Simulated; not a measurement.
**Th³⁺ in [Rn] 5f1: an all-electron calculation**

Aim: the levels, the sizes of the orbitals and the parts of the energy of the thorium ion Th3+.

Method: scalar-relativistic Kohn-Sham, MS2 meta-GGA, spin-polarised, spherical densities, finite nucleus; open shells are filled with parallel spins first. Code: a radial shooting solver on a logarithmic mesh, Libxc functionals.

**Measured values to compare with.**

From NIST: ionisation energy of Th³⁺ 28.648 ± 0.025 eV.

The runs below are set against these values where they give the same quantity.

**1. The atom as given**

- element: thorium (Z = 90)
- charge: +3
- electrons: 87
- configuration: [Rn] 5f1
- nuclear rms radius: 5.7848 fm

The outer shells:

Th³⁺
```
[Rn] core
5f [↑ ][  ][  ][  ][  ][  ][  ]
```

In the logs a row gives level, spin channel, occupation and eigenvalue; Etot, Ekin, Encl (electron-nucleus), Eh (Hartree) and Exc are energies, all in hartree; err is the last residual, it the number of iterations.

**2. Self-consistent calculation**

Settings of this run:

```text
Z 90
configuration [Rn] 5f1
relativity scalar-relativistic
functional ms2,regtpss
spin polarised
nucleus finite rms 5.7848 fm
c 137.035999084
```

Output:

```text
1s      1   1.0000       -4042.25691407
2s      1   1.0000        -750.62116998
2p      1   3.0000        -628.38936330
3s      1   1.0000        -188.82411095
3p      1   3.0000        -154.61315694
3d      1   5.0000        -123.86223619
4s      1   1.0000         -48.10261603
4p      1   3.0000         -36.89351639
4d      1   5.0000         -25.22830819
4f      1   7.0000         -12.77293894
5s      1   1.0000         -11.08040102
5p      1   3.0000          -7.69307585
5d      1   5.0000          -4.02068187
5f      1   1.0000          -0.83655369
6s      1   1.0000          -2.40415931
6p      1   3.0000          -1.58993158
1s      2   1.0000       -4042.25691670
2s      2   1.0000        -750.62113351
2p      2   3.0000        -628.38933591
3s      2   1.0000        -188.82223531
3p      2   3.0000        -154.61096776
3d      2   5.0000        -123.86036069
4s      2   1.0000         -48.10107695
4p      2   3.0000         -36.89210810
4d      2   5.0000         -25.22648178
4f      2   7.0000         -12.76987876
5s      2   1.0000         -11.07483052
5p      2   3.0000          -7.68350685
5d      2   5.0000          -4.00303900
5f      2   0.0000          -0.80438772
6s      2   1.0000          -2.39031054
6p      2   3.0000          -1.57918034
Etot -26431.654283655284
Ekin 30778.10710354348
Encl -66572.59829643721
Eh 9814.10348118476
Exc -451.266571946314
err 2.649088127691497e-06
it 11
```

**3. Shells**

Radial moments (bohr):

```
  level  occupation  energy (eV)      <r>  outermost maximum (interpolated)  90 % within  nodes
1s down           1      -109995  0.01410                           0.00845       0.0260      0
  1s up           1      -109995  0.01410                           0.00845       0.0260      0
  2s up           1       -20425  0.05920                            0.0499       0.0924      1
2s down           1       -20425  0.05920                            0.0499       0.0924      1
  2p up           3     -17099.3  0.05486                            0.0424       0.0897      0
2p down           3     -17099.3  0.05486                            0.0424       0.0897      0
  3s up           1      -5138.2   0.1527                             0.141        0.224      2
3s down           1      -5138.1   0.1527                             0.141        0.224      2
  3p up           3      -4207.2   0.1564                             0.143        0.234      1
3p down           3      -4207.2   0.1564                             0.143        0.234      1
  3d up           5      -3370.5   0.1423                             0.117        0.220      0
3d down           5      -3370.4   0.1423                             0.117        0.220      0
  4s up           1      -1308.9   0.3316                             0.315        0.474      3
4s down           1      -1308.9   0.3316                             0.315        0.474      3
  4p up           3      -1003.9   0.3561                             0.335        0.514      2
4p down           3      -1003.9   0.3561                             0.335        0.514      2
  4d up           5      -686.50   0.3705                             0.339        0.548      1
4d down           5      -686.45   0.3705                             0.339        0.548      1
  4f up           7      -347.57   0.3703                             0.296        0.576      0
4f down           7      -347.49   0.3703                             0.297        0.576      0
  5s up           1      -301.51   0.6990                             0.660        0.986      4
5s down           1      -301.36   0.6987                             0.660        0.986      4
  5p up           3      -209.34   0.7860                             0.733         1.12      3
5p down           3      -209.08   0.7854                             0.733         1.12      3
  5d up           5      -109.41   0.9323                             0.834         1.36      2
5d down           5      -108.93   0.9311                             0.833         1.36      2
  6s up           1      -65.421    1.549                              1.42         2.19      5
6s down           1      -65.044    1.558                              1.43         2.21      5
  6p up           3      -43.264    1.866                              1.69         2.66      4
6p down           3      -42.972    1.868                              1.69         2.66      4
  5f up           1      -22.764    1.573                              1.17         2.53      1
5f down           0      -21.889    1.573                              1.16         2.54      1
```

Radial density 4πr²ρ:

```
r (bohr)  4πr²ρ (e/bohr)
0.000642           10.70
 0.00100           19.77
 0.00156           34.77
 0.00242           57.71
 0.00376           87.72
 0.00584           116.8
 0.00914           129.1
  0.0142           118.2
  0.0220           119.2
  0.0342           162.1
  0.0531           166.5
  0.0825           139.9
   0.129           166.8
   0.200           103.5
   0.311           119.4
   0.483           55.38
   0.750           34.17
    1.17           14.29
    1.82           6.798
    2.83           1.158
    4.40         0.02666
```

Slater integrals of the outer shells (eV):

```
integral  shells   value
      F0  5f, 5f  15.780
      F2  5f, 5f   7.742
      F4  5f, 5f   4.988
      F6  5f, 5f   3.634
      F0  5f, 6p  14.042
      F2  5f, 6p   6.727
      G2  5f, 6p   5.126
      G4  5f, 6p   3.688
      F0  5f, 6s  15.688
      G3  5f, 6s   5.463
```

X-ray form factor f at sin θ/λ (1/Å): 0.05: 86.06, 0.15: 79.68, 0.25: 71.10, 0.4: 60.07, 0.6: 49.13, 1: 34.36, 1.5: 23.38.

**4. What came out**

```
                        quantity                     value
                    total energy       -26431.6543 hartree
exchange-correlation share of it                    1.71 %
                            −T/E                    1.1644
          highest occupied level         5f up, -22.764 eV
    most extended occupied level  6p down, <r> = 1.87 bohr
 radius at density 0.001 e/bohr³                 3.66 bohr
    maxima of the radial density                         4
         ionisation energy, NIST           28.65 (exp.) eV
```

What this shows: The radial density shows 4 maxima for 6 occupied principal shells; where shells overlap, one shows as a shoulder or not at all. −T/E is 1.164: with relativity the kinetic term as defined here no longer equals −E. Minus the highest eigenvalue, 22.764 eV, is 79 % of the tabulated ionisation energy (28.65 eV); the potential of a semilocal functional falls off too fast, so its top eigenvalue is too shallow. Open shells are spherical and high-spin; term and fine-structure splittings are not resolved. Spin-orbit splitting is averaged out at the scalar-relativistic level.

The run behind this needed 0.2 s of wall time on one thread (processor not recorded).
